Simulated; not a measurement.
Geometry optimisation, DFT PBEsol, scalar-relativistic, plane waves, PAW.

Input:

```yaml
crystal:
  lattice:
    - [5.643391, 0.0, 0.0]
    - [-2.821695, 4.913933, 0.0]
    - [0.0, 0.0, 17.592515]
  atoms:
    - { symbol: Ba, position: [0.0, 0.0, 0.0568424] }
    - { symbol: Ti, position: [0.3250602, 0.6501204, 0.1253875] }
    - { symbol: O, position: [0.1719041, 0.3438082, 0.1853974] }
    - { symbol: O, position: [0.1688879, 0.8377758, 0.1865792] }
    - { symbol: O, position: [0.6688879, 0.8377758, 0.1865792] }
    - { symbol: Ba, position: [0.6648663, 0.3297326, 0.1881549] }
    - { symbol: Ti, position: [0.9899265, 0.979853, 0.2567001] }
    - { symbol: O, position: [0.8367704, 0.6735408, 0.3167099] }
    - { symbol: O, position: [0.8337542, 0.1675084, 0.3178917] }
    - { symbol: O, position: [0.3337542, 0.1675084, 0.3178917] }
    - { symbol: Si, position: [0.6510065, 0.3195112, 0.4742082] }
    - { symbol: Cl, position: [0.3582472, 0.3958496, 0.4359726] }
    - { symbol: Cl, position: [0.5752773, -0.0474869, 0.4359726] }
    - { symbol: Cl, position: [1.0191845, 0.6102519, 0.4359726] }
    - { symbol: Cl, position: [0.6510065, 0.3195112, 0.5890298] }
basis:
  ecutwfc: 420.0
kpoints:
  mp_grid: { grid: [2, 2, 1] }
hamiltonian:
  xc: pbesol
  pseudopotentials: { kind: paw, paw: { folder: soft_1 } }
scf:
  occupations: { method: fermi_dirac, width: 0.02 }
  lower_state_search: "off"
relax:
  f_tol: 0.08
  max_steps: 25
  adjacent_minimum: "off"
  constraints: [{ sites: [0] }]
```

Launched with:

```bash
$ dft run input.yaml --threads 1 --pin off --max-ram 3072MiB --backend cpu --events-out ev --progress --plain --runs-dir out
```

Q: Where does it end, and by what steps?

A: The run ended unconverged. Limits of this set-up: coarse k mesh, thin slab, slab without dipole correction, no dispersion correction for a molecule that may bind weakly, PAW files made for another functional. After 24 steps the energy has fallen by 12.961 eV; O10 moved furthest, 1.63 Å. Joined: Ti2–O8, Ti2–O9, Ti2–O10, Ba6–Cl12, Ba6–Cl13.

```json
{"step": "0", "energy less start (eV)": "0.0000", "largest force component (eV/Å)": "7.205", "accepted": "yes"}
{"step": "1", "energy less start (eV)": "-3.0961", "largest force component (eV/Å)": "4.838", "accepted": "yes"}
{"step": "2", "energy less start (eV)": "-5.3829", "largest force component (eV/Å)": "1.787", "accepted": "yes"}
{"step": "3", "energy less start (eV)": "-6.1025", "largest force component (eV/Å)": "1.003", "accepted": "yes"}
{"step": "4", "energy less start (eV)": "-6.4837", "largest force component (eV/Å)": "0.800", "accepted": "yes"}
{"step": "5", "energy less start (eV)": "-6.7299", "largest force component (eV/Å)": "1.111", "accepted": "yes"}
{"step": "6", "energy less start (eV)": "-7.0787", "largest force component (eV/Å)": "1.711", "accepted": "yes"}
{"step": "7", "energy less start (eV)": "-7.6305", "largest force component (eV/Å)": "2.058", "accepted": "yes"}
{"step": "8", "energy less start (eV)": "-8.3890", "largest force component (eV/Å)": "1.253", "accepted": "yes"}
{"step": "9", "energy less start (eV)": "-9.3437", "largest force component (eV/Å)": "1.262", "accepted": "yes"}
{"step": "10", "energy less start (eV)": "-10.1385", "largest force component (eV/Å)": "1.218", "accepted": "yes"}
{"step": "11", "energy less start (eV)": "-10.9033", "largest force component (eV/Å)": "0.988", "accepted": "yes"}
{"step": "12", "energy less start (eV)": "-11.5882", "largest force component (eV/Å)": "0.749", "accepted": "yes"}
{"step": "13", "energy less start (eV)": "-12.0544", "largest force component (eV/Å)": "0.375", "accepted": "yes"}
{"step": "14", "energy less start (eV)": "-12.2029", "largest force component (eV/Å)": "0.892", "accepted": "yes"}
{"step": "15", "energy less start (eV)": "-12.3647", "largest force component (eV/Å)": "0.890", "accepted": "yes"}
{"step": "16", "energy less start (eV)": "-12.5812", "largest force component (eV/Å)": "0.663", "accepted": "yes"}
{"step": "17", "energy less start (eV)": "-12.7731", "largest force component (eV/Å)": "0.517", "accepted": "yes"}
{"step": "18", "energy less start (eV)": "-12.8741", "largest force component (eV/Å)": "0.249", "accepted": "yes"}
{"step": "19", "energy less start (eV)": "-12.7886", "largest force component (eV/Å)": "0.676", "accepted": "no"}
{"step": "20", "energy less start (eV)": "-12.8916", "largest force component (eV/Å)": "0.151", "accepted": "yes"}
{"step": "21", "energy less start (eV)": "-12.9056", "largest force component (eV/Å)": "0.132", "accepted": "yes"}
{"step": "22", "energy less start (eV)": "-12.9171", "largest force component (eV/Å)": "0.166", "accepted": "yes"}
{"step": "23", "energy less start (eV)": "-12.9339", "largest force component (eV/Å)": "0.143", "accepted": "yes"}
{"step": "24", "energy less start (eV)": "-12.9615", "largest force component (eV/Å)": "0.219", "accepted": "yes"}
```

```xyz
15
Lattice="5.6434 0.0000 0.0000 -2.8217 4.9139 0.0000 0.0000 0.0000 17.5925" Properties=species:S:1:pos:R:3
Ba 0.000 0.000 1.000
Ti 0.012 3.244 3.455
O 0.606 1.690 2.550
O -1.662 3.556 2.563
O 1.093 4.569 2.595
Ba 2.820 1.576 4.934
Ti 2.818 4.842 4.060
O 1.562 3.754 4.836
O 5.331 1.571 4.808
O 1.573 -0.610 4.832
Si 2.808 1.597 8.915
Cl 0.997 1.741 8.036
Cl 3.797 0.124 7.945
Cl 3.795 3.352 8.674
Cl 2.648 1.192 10.916
```

The run took 3.8 min on 1 thread of Arm Neoverse V1, on a shared host, peak memory 0.75 GiB.
